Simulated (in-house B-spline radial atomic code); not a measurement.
**Os: a fraction of an electron removed from 6s**

Aim: the energy of Os as a fraction of an electron is removed from 6s, to see how far it bends away from a straight line.

Program: in-house B-spline radial atomic code version 1. Level of theory: non-relativistic B97-1, spin-polarised, spherical fractional occupations, point nucleus, basis-set limit. These are calculated values, not measurements, unless marked.

**Measured values to compare with.**

From NIST Atomic Spectra Database: ionisation energy of Os 8.43823 eV.

The runs below are set against these values where they give the same quantity.

### 1 The atom as given

| Item | Value |
| --- | --- |
| element | osmium (Z = 76) |
| charge | 0 |
| electrons | 76 |
| configuration | [Xe] 4f14 5d6 6s2 |
| Hamiltonian | non-relativistic |
| nucleus | point |

Outer shells as boxes (Hund's rule):

[Xe] 4f14 5d6 6s2
```
[Xe] core
4f [↑↓][↑↓][↑↓][↑↓][↑↓][↑↓][↑↓]
5d [↑↓][↑ ][↑ ][↑ ][↑ ]
6s [↑↓]
```

Where spins are not typed, each open shell is filled with up spins first.

### 2 The start, at fraction 0

Settings, as recorded:

```ini
Z = 76
electrons = 76.0
configuration = [Xe] 4f14 5d6 6s2
hamiltonian = nr
method = b97_1
spin_polarised = True
```

Results of the run (chosen fields of its result record, rounded):

```text
{
  "status": "converged",
  "scf [iteration, energy, orbital gradient]": [
    [1, -16292.9702818, 0.974],
    [2, -16294.2433201, 0.18],
    [3, -16294.6257428, 0.045],
    [4, -16294.6373166, 0.0188],
    [5, -16294.6383488, 0.00534],
    [6, -16294.6384968, 0.00311],
    [7, -16294.6386933, 0.000155],
    [8, -16294.6386942, 4.13e-05],
    [9, -16294.6386943, 3.09e-06],
    [10, -16294.6386943, 1.82e-07]
  ],
  "energy [hartree]": {"total": -16294.6386943, "kinetic": 16290.1565609, "nuclear": -38803.4421736, "coulomb": 6539.5170386, "exact_exchange": -66.4966659909, "xc": -254.373454234},
  "orbitals [hartree, bohr; first row names the columns]": [
    ["name", "occ", "eps", "<r>", "<r^2>", "<1/r>", "r_max", "density_at_nucleus", "spin_orbit_zeta"],
    ["1s up", 1.0, -2481.2394, 0.019928, 0.00053066, 75.45, 0.013223, 137760.0, "-"],
    ["1s down", 1.0, -2481.2395, 0.019928, 0.00053066, 75.45, 0.013223, 137760.0, "-"],
    ["2s up", 1.0, -411.58779, 0.084077, 0.0082846, 17.725, 0.071961, 15177.0, "-"],
    ["2s down", 1.0, -411.57664, 0.084077, 0.0082846, 17.725, 0.07196, 15177.0, "-"],
    ["2p up", 3.0, -394.87675, 0.071109, 0.0061233, 17.752, 0.055862, "-", 30.342],
    ["2p down", 3.0, -394.86741, 0.071108, 0.0061232, 17.753, 0.055861, "-", 30.343],
    ["3s up", 1.0, -95.440408, 0.21295, 0.051659, 6.8386, 0.19725, 3364.9, "-"],
    ["3s down", 1.0, -95.435621, 0.21295, 0.051655, 6.8389, 0.19724, 3365.2, "-"],
    ["3p up", 3.0, -87.638803, 0.2032, 0.047715, 6.7887, 0.18576, "-", 6.5186],
    ["3p down", 3.0, -87.63406, 0.20319, 0.047711, 6.7889, 0.18576, "-", 6.5188],
    ["3d up", 5.0, -73.14707, 0.17792, 0.03698, 6.7131, 0.14629, "-", 1.0376],
    ["3d down", 5.0, -73.138738, 0.17792, 0.036981, 6.7129, 0.1463, "-", 1.0375],
    ["4s up", 1.0, -19.827434, 0.47246, 0.25151, 2.9647, 0.44231, 819.1, "-"],
    ["4s down", 1.0, -19.819015, 0.47246, 0.25148, 2.9642, 0.44235, 818.7, "-"],
    ["4p up", 3.0, -16.517144, 0.47841, 0.25986, 2.8734, 0.44258, "-", 1.5008],
    ["4p down", 3.0, -16.50782, 0.47838, 0.25979, 2.8731, 0.44263, "-", 1.5001],
    ["4d up", 5.0, -10.473467, 0.49136, 0.27907, 2.6814, 0.43741, "-", 0.20647],
    ["4d down", 5.0, -10.460077, 0.4913, 0.27891, 2.6811, 0.43753, "-", 0.20636],
    ["5s up", 1.0, -2.912595, 1.112, 1.3874, 1.1842, 1.0055, 145.01, "-"],
    ["5s down", 1.0, -2.8078292, 1.1048, 1.3701, 1.1941, 1.0009, 148.21, "-"],
    ["5p up", 3.0, -1.9025181, 1.2211, 1.6871, 1.0698, 1.076, "-", 0.22525],
    ["5p down", 3.0, -1.7773779, 1.2136, 1.6684, 1.0791, 1.0696, "-", 0.2308],
    ["4f up", 7.0, -2.4761474, 0.54136, 0.35906, 2.2879, 0.3993, "-", 0.031039],
    ["4f down", 7.0, -2.4604891, 0.53875, 0.35455, 2.2941, 0.39919, "-", 0.031194],
    ["5d up", 5.0, -0.38044958, 1.7089, 3.4639, 0.76484, 1.3365, "-", 0.016376],
    ["5d down", 1.0, -0.20287141, 1.8387, 4.1425, 0.72734, 1.3431, "-", 0.014895],
    ["6s up", 1.0, -0.21228105, 3.31, 12.547, 0.38159, 2.738, 13.444, "-"],
    ["6s down", 1.0, -0.18400044, 3.501, 14.047, 0.35643, 2.8905, 10.694, "-"]
  ],
  "sum_r [bohr^k]": {"-1": 510.5716, "1": 47.06331, "2": 71.54085},
  "density_at_nucleus [bohr^-3]": 314551.8,
  "spin_density_at_nucleus [bohr^-3]": -0.59087,
  "mass_velocity [hartree]": -2823.565,
  "darwin [hartree]": 1999.661
}
```

Wall time 0.54 s (1 thread, shared host).

### 3 0.04 electron removed from 6s

Settings, as recorded:

```ini
Z = 76
electrons = 75.96
configuration = [Xe] 4f14 5d6 6s1.96
hamiltonian = nr
method = b97_1
spin_polarised = True
```

Result record:

```text
{
  "status": "converged",
  "scf [iteration, energy, orbital gradient]": [
    [1, -16292.9663911, 0.974],
    [2, -16294.2400636, 0.18],
    [3, -16294.617734, 0.0447],
    [4, -16294.6298076, 0.0189],
    [5, -16294.6308165, 0.00554],
    [6, -16294.6309856, 0.00328],
    [7, -16294.6312058, 0.00016],
    [8, -16294.6312068, 4.05e-05],
    [9, -16294.6312069, 3.27e-06],
    [10, -16294.6312069, 1.54e-07]
  ],
  "energy [hartree]": {"total": -16294.6312069, "kinetic": 16290.1498393, "nuclear": -38802.6645718, "coulomb": 6538.74675245, "exact_exchange": -66.4949038109, "xc": -254.368323028},
  "orbitals [hartree, bohr; first row names the columns]": [
    ["name", "occ", "eps", "<r>"],
    ["1s up", 1.0, -2481.2496, 0.019928],
    ["1s down", 1.0, -2481.2496, 0.019928],
    ["2s up", 1.0, -411.59796, 0.084077],
    ["2s down", 1.0, -411.58678, 0.084077],
    ["2p up", 3.0, -394.88691, 0.071109],
    ["2p down", 3.0, -394.87756, 0.071108],
    ["3s up", 1.0, -95.450577, 0.21295],
    ["3s down", 1.0, -95.445766, 0.21295],
    ["3p up", 3.0, -87.648969, 0.2032],
    ["3p down", 3.0, -87.644211, 0.20319],
    ["3d up", 5.0, -73.157233, 0.17792],
    ["3d down", 5.0, -73.148889, 0.17792],
    ["4s up", 1.0, -19.837613, 0.47246],
    ["4s down", 1.0, -19.829149, 0.47246],
    ["4p up", 3.0, -16.527318, 0.47841],
    ["4p down", 3.0, -16.517966, 0.47838],
    ["4d up", 5.0, -10.483642, 0.49136],
    ["4d down", 5.0, -10.470224, 0.4913],
    ["5s up", 1.0, -2.9228197, 1.112],
    ["5s down", 1.0, -2.8179106, 1.1049],
    ["5p up", 3.0, -1.9127453, 1.2211],
    ["5p down", 3.0, -1.7875075, 1.2136],
    ["4f up", 7.0, -2.4863224, 0.54136],
    ["4f down", 7.0, -2.4706323, 0.53875],
    ["5d up", 5.0, -0.39064795, 1.7081],
    ["5d down", 1.0, -0.21273058, 1.8356],
    ["6s up", 1.0, -0.22141326, 3.296],
    ["6s down", 0.96, -0.19037778, 3.4905]
  ],
  "sum_r [bohr^k]": {"-1": 510.5614, "1": 46.89217, "2": 70.73096},
  "energy_minus_base [hartree]": 0.00748736612
}
```

Run time: 0.4 s. Hardware: 1 thread, shared host.

energy_minus_base is the energy less that of the reference run.

### 4 0.15 electron removed from 6s

Settings, as recorded:

```ini
Z = 76
electrons = 75.85
configuration = [Xe] 4f14 5d6 6s1.85
hamiltonian = nr
method = b97_1
spin_polarised = True
```

Result record:

```text
{
  "status": "converged",
  "scf [iteration, energy, orbital gradient]": [
    [1, -16292.9543221, 0.974],
    [2, -16294.2257141, 0.182],
    [3, -16294.5943888, 0.0441],
    [4, -16294.6078253, 0.0191],
    [5, -16294.6087701, 0.00606],
    [6, -16294.6090059, 0.00369],
    [7, -16294.6092858, 0.00017],
    [8, -16294.6092869, 4.01e-05],
    [9, -16294.609287, 3.45e-06],
    [10, -16294.609287, 1.25e-07]
  ],
  "energy [hartree]": {"total": -16294.609287, "kinetic": 16290.1301149, "nuclear": -38800.4992151, "coulomb": 6536.60438534, "exact_exchange": -66.4904465747, "xc": -254.354125539},
  "orbitals [hartree, bohr; first row names the columns]": [
    ["name", "occ", "eps", "<r>"],
    ["1s up", 1.0, -2481.278, 0.019928],
    ["1s down", 1.0, -2481.278, 0.019928],
    ["2s up", 1.0, -411.62625, 0.084077],
    ["2s down", 1.0, -411.61502, 0.084077],
    ["2p up", 3.0, -394.9152, 0.071109],
    ["2p down", 3.0, -394.90582, 0.071108],
    ["3s up", 1.0, -95.478887, 0.21295],
    ["3s down", 1.0, -95.474006, 0.21295],
    ["3p up", 3.0, -87.677273, 0.2032],
    ["3p down", 3.0, -87.67247, 0.20319],
    ["3d up", 5.0, -73.185529, 0.17792],
    ["3d down", 5.0, -73.177149, 0.17792],
    ["4s up", 1.0, -19.865951, 0.47246],
    ["4s down", 1.0, -19.85736, 0.47246],
    ["4p up", 3.0, -16.555646, 0.47841],
    ["4p down", 3.0, -16.54621, 0.47838],
    ["4d up", 5.0, -10.51197, 0.49136],
    ["4d down", 5.0, -10.498474, 0.49129],
    ["5s up", 1.0, -2.951289, 1.112],
    ["5s down", 1.0, -2.8459569, 1.1049],
    ["5p up", 3.0, -1.9412206, 1.2211],
    ["5p down", 3.0, -1.8156842, 1.2135],
    ["4f up", 7.0, -2.5146507, 0.54136],
    ["4f down", 7.0, -2.4988687, 0.53874],
    ["5d up", 5.0, -0.41901735, 1.7059],
    ["5d down", 1.0, -0.24017311, 1.8274],
    ["6s up", 1.0, -0.24674808, 3.2591],
    ["6s down", 0.85, -0.20825322, 3.4619]
  ],
  "sum_r [bohr^k]": {"-1": 510.5329, "1": 46.42771, "2": 68.56489},
  "energy_minus_base [hartree]": 0.0294072855
}
```

It took 0.39 s on 1 thread, shared host.

### 5 0.25 electron removed from 6s

Settings, as recorded:

```ini
Z = 76
electrons = 75.75
configuration = [Xe] 4f14 5d6 6s1.75
hamiltonian = nr
method = b97_1
spin_polarised = True
```

Result record:

```text
{
  "status": "converged",
  "scf [iteration, energy, orbital gradient]": [
    [1, -16292.9412621, 0.974],
    [2, -16294.2061363, 0.184],
    [3, -16294.57143, 0.0435],
    [4, -16294.5861063, 0.0192],
    [5, -16294.5869917, 0.00648],
    [6, -16294.5872986, 0.00399],
    [7, -16294.5876272, 0.000176],
    [8, -16294.5876284, 3.96e-05],
    [9, -16294.5876284, 3.5e-06],
    [10, -16294.5876284, 1.04e-07]
  ],
  "energy [hartree]": {"total": -16294.5876284, "kinetic": 16290.1105858, "nuclear": -38798.496823, "coulomb": 6534.62660776, "exact_exchange": -66.486901772, "xc": -254.341097189},
  "orbitals [hartree, bohr; first row names the columns]": [
    ["name", "occ", "eps", "<r>"],
    ["1s up", 1.0, -2481.3043, 0.019928],
    ["1s down", 1.0, -2481.3042, 0.019928],
    ["2s up", 1.0, -411.6524, 0.084077],
    ["2s down", 1.0, -411.64112, 0.084077],
    ["2p up", 3.0, -394.94136, 0.071109],
    ["2p down", 3.0, -394.93194, 0.071108],
    ["3s up", 1.0, -95.505058, 0.21295],
    ["3s down", 1.0, -95.500111, 0.21295],
    ["3p up", 3.0, -87.703439, 0.2032],
    ["3p down", 3.0, -87.698592, 0.20319],
    ["3d up", 5.0, -73.211687, 0.17792],
    ["3d down", 5.0, -73.203272, 0.17792],
    ["4s up", 1.0, -19.892149, 0.47246],
    ["4s down", 1.0, -19.883436, 0.47246],
    ["4p up", 3.0, -16.581834, 0.47841],
    ["4p down", 3.0, -16.572319, 0.47838],
    ["4d up", 5.0, -10.538159, 0.49136],
    ["4d down", 5.0, -10.524586, 0.49129],
    ["5s up", 1.0, -2.9776133, 1.112],
    ["5s down", 1.0, -2.8718557, 1.105],
    ["5p up", 3.0, -1.9675487, 1.2211],
    ["5p down", 3.0, -1.8416978, 1.2134],
    ["4f up", 7.0, -2.5408402, 0.54136],
    ["4f down", 7.0, -2.5249684, 0.53874],
    ["5d up", 5.0, -0.44521214, 1.7038],
    ["5d down", 1.0, -0.2655445, 1.8206],
    ["6s up", 1.0, -0.27004184, 3.2273],
    ["6s down", 0.75, -0.22500766, 3.4363]
  ],
  "sum_r [bohr^k]": {"-1": 510.5065, "1": 46.01296, "2": 66.66853},
  "energy_minus_base [hartree]": 0.0510658668
}
```

Wall time 0.39 s (1 thread, shared host).

### 6 0.46 electron removed from 6s

Settings, as recorded:

```ini
Z = 76
electrons = 75.54
configuration = [Xe] 4f14 5d6 6s1.54
hamiltonian = nr
method = b97_1
spin_polarised = True
```

Result record:

```text
{
  "status": "converged",
  "scf [iteration, energy, orbital gradient]": [
    [1, -16292.9043671, 0.974],
    [2, -16294.1431558, 0.189],
    [3, -16294.5174648, 0.0422],
    [4, -16294.534851, 0.0196],
    [5, -16294.5356008, 0.00729],
    [6, -16294.5360917, 0.00451],
    [7, -16294.536513, 0.000181],
    [8, -16294.5365142, 3.83e-05],
    [9, -16294.5365142, 3.24e-06],
    [10, -16294.5365142, 1.43e-07]
  ],
  "energy [hartree]": {"total": -16294.5365142, "kinetic": 16290.0644782, "nuclear": -38794.1870324, "coulomb": 6530.38035207, "exact_exchange": -66.4810921488, "xc": -254.313220025},
  "orbitals [hartree, bohr; first row names the columns]": [
    ["name", "occ", "eps", "<r>"],
    ["1s up", 1.0, -2481.3608, 0.019928],
    ["1s down", 1.0, -2481.3605, 0.019928],
    ["2s up", 1.0, -411.70868, 0.084077],
    ["2s down", 1.0, -411.69726, 0.084077],
    ["2p up", 3.0, -394.99764, 0.071109],
    ["2p down", 3.0, -394.98812, 0.071108],
    ["3s up", 1.0, -95.561364, 0.21295],
    ["3s down", 1.0, -95.556266, 0.21295],
    ["3p up", 3.0, -87.759733, 0.2032],
    ["3p down", 3.0, -87.754787, 0.20319],
    ["3d up", 5.0, -73.267967, 0.17792],
    ["3d down", 5.0, -73.259467, 0.17792],
    ["4s up", 1.0, -19.948516, 0.47246],
    ["4s down", 1.0, -19.939526, 0.47246],
    ["4p up", 3.0, -16.638181, 0.47841],
    ["4p down", 3.0, -16.628482, 0.47837],
    ["4d up", 5.0, -10.59451, 0.49136],
    ["4d down", 5.0, -10.580755, 0.49129],
    ["5s up", 1.0, -3.0342727, 1.112],
    ["5s down", 1.0, -2.9274655, 1.1051],
    ["5p up", 3.0, -2.0242091, 1.2212],
    ["5p down", 3.0, -1.8975316, 1.2133],
    ["4f up", 7.0, -2.5971911, 0.54137],
    ["4f down", 7.0, -2.5811069, 0.53873],
    ["5d up", 5.0, -0.50145427, 1.6989],
    ["5d down", 1.0, -0.3202151, 1.8087],
    ["6s up", 1.0, -0.31965937, 3.1653],
    ["6s down", 0.54, -0.26238237, 3.3831]
  ],
  "sum_r [bohr^k]": {"-1": 510.4498, "1": 45.16375, "2": 62.89161},
  "energy_minus_base [hartree]": 0.10218004
}
```

Wall time 0.39 s (1 thread, shared host).

### 7 0.5 electron removed from 6s

Settings, as recorded:

```ini
Z = 76
electrons = 75.5
configuration = [Xe] 4f14 5d6 6s1.5
hamiltonian = nr
method = b97_1
spin_polarised = True
```

Result record:

```text
{
  "status": "converged",
  "scf [iteration, energy, orbital gradient]": [
    [1, -16292.8952297, 0.974],
    [2, -16294.1272537, 0.19],
    [3, -16294.5062438, 0.0419],
    [4, -16294.524175, 0.0196],
    [5, -16294.5248967, 0.00747],
    [6, -16294.5254286, 0.0046],
    [7, -16294.5258668, 0.00018],
    [8, -16294.5258679, 3.83e-05],
    [9, -16294.525868, 3.13e-06],
    [10, -16294.525868, 1.58e-07]
  ],
  "energy [hartree]": {"total": -16294.525868, "kinetic": 16290.0548866, "nuclear": -38793.3497529, "coulomb": 6529.5570405, "exact_exchange": -66.4802440929, "xc": -254.307798049},
  "orbitals [hartree, bohr; first row names the columns]": [
    ["name", "occ", "eps", "<r>"],
    ["1s up", 1.0, -2481.3717, 0.019928],
    ["1s down", 1.0, -2481.3715, 0.019928],
    ["2s up", 1.0, -411.71961, 0.084077],
    ["2s down", 1.0, -411.70817, 0.084077],
    ["2p up", 3.0, -395.00857, 0.071109],
    ["2p down", 3.0, -394.99903, 0.071108],
    ["3s up", 1.0, -95.5723, 0.21295],
    ["3s down", 1.0, -95.567171, 0.21295],
    ["3p up", 3.0, -87.770666, 0.2032],
    ["3p down", 3.0, -87.7657, 0.20319],
    ["3d up", 5.0, -73.278898, 0.17792],
    ["3d down", 5.0, -73.27038, 0.17792],
    ["4s up", 1.0, -19.959464, 0.47246],
    ["4s down", 1.0, -19.950418, 0.47246],
    ["4p up", 3.0, -16.649125, 0.47841],
    ["4p down", 3.0, -16.639388, 0.47837],
    ["4d up", 5.0, -10.605455, 0.49137],
    ["4d down", 5.0, -10.591663, 0.49129],
    ["5s up", 1.0, -3.0452818, 1.112],
    ["5s down", 1.0, -2.9382455, 1.1051],
    ["5p up", 3.0, -2.0352168, 1.2212],
    ["5p down", 3.0, -1.9083509, 1.2132],
    ["4f up", 7.0, -2.6081366, 0.54137],
    ["4f down", 7.0, -2.5920075, 0.53873],
    ["5d up", 5.0, -0.51235697, 1.6979],
    ["5d down", 1.0, -0.33086262, 1.8069],
    ["6s up", 1.0, -0.32920171, 3.1542],
    ["6s down", 0.5, -0.26996205, 3.3729]
  ],
  "sum_r [bohr^k]": {"-1": 510.4388, "1": 45.00522, "2": 62.20188},
  "energy_minus_base [hartree]": 0.112826316
}
```

Run time: 0.41 s. Hardware: 1 thread, shared host.

### 8 0.56 electron removed from 6s

Settings, as recorded:

```ini
Z = 76
electrons = 75.44
configuration = [Xe] 4f14 5d6 6s1.44
hamiltonian = nr
method = b97_1
spin_polarised = True
```

Result record:

```text
{
  "status": "converged",
  "scf [iteration, energy, orbital gradient]": [
    [1, -16292.8795128, 0.974],
    [2, -16294.1007992, 0.192],
    [3, -16294.4888165, 0.0415],
    [4, -16294.507581, 0.0197],
    [5, -16294.5082597, 0.00776],
    [6, -16294.5088563, 0.00472],
    [7, -16294.5093193, 0.000177],
    [8, -16294.5093204, 3.84e-05],
    [9, -16294.5093204, 2.95e-06],
    [10, -16294.5093204, 1.78e-07]
  ],
  "energy [hartree]": {"total": -16294.5093204, "kinetic": 16290.0399937, "nuclear": -38792.083678, "coulomb": 6528.31306572, "exact_exchange": -66.479130714, "xc": -254.299571142},
  "orbitals [hartree, bohr; first row names the columns]": [
    ["name", "occ", "eps", "<r>"],
    ["1s up", 1.0, -2481.3883, 0.019928],
    ["1s down", 1.0, -2481.388, 0.019928],
    ["2s up", 1.0, -411.73614, 0.084077],
    ["2s down", 1.0, -411.72465, 0.084077],
    ["2p up", 3.0, -395.0251, 0.071109],
    ["2p down", 3.0, -395.01553, 0.071108],
    ["3s up", 1.0, -95.588834, 0.21295],
    ["3s down", 1.0, -95.583659, 0.21295],
    ["3p up", 3.0, -87.787198, 0.2032],
    ["3p down", 3.0, -87.7822, 0.20319],
    ["3d up", 5.0, -73.295426, 0.17792],
    ["3d down", 5.0, -73.286879, 0.17792],
    ["4s up", 1.0, -19.976017, 0.47246],
    ["4s down", 1.0, -19.966885, 0.47246],
    ["4p up", 3.0, -16.665673, 0.47841],
    ["4p down", 3.0, -16.655877, 0.47837],
    ["4d up", 5.0, -10.622005, 0.49137],
    ["4d down", 5.0, -10.608153, 0.49129],
    ["5s up", 1.0, -3.061931, 1.112],
    ["5s down", 1.0, -2.9545301, 1.1051],
    ["5p up", 3.0, -2.0518627, 1.2212],
    ["5p down", 3.0, -1.9246919, 1.2132],
    ["4f up", 7.0, -2.6246867, 0.54137],
    ["4f down", 7.0, -2.6084872, 0.53872],
    ["5d up", 5.0, -0.52882707, 1.6963],
    ["5d down", 1.0, -0.34699249, 1.8047],
    ["6s up", 1.0, -0.34356026, 3.1377],
    ["6s down", 0.44, -0.28170226, 3.3575]
  ],
  "sum_r [bohr^k]": {"-1": 510.4222, "1": 44.76932, "2": 61.18443},
  "energy_minus_base [hartree]": 0.129373854
}
```

Wall time 0.48 s (1 thread, shared host).

(Continued in part 2 of 2.)
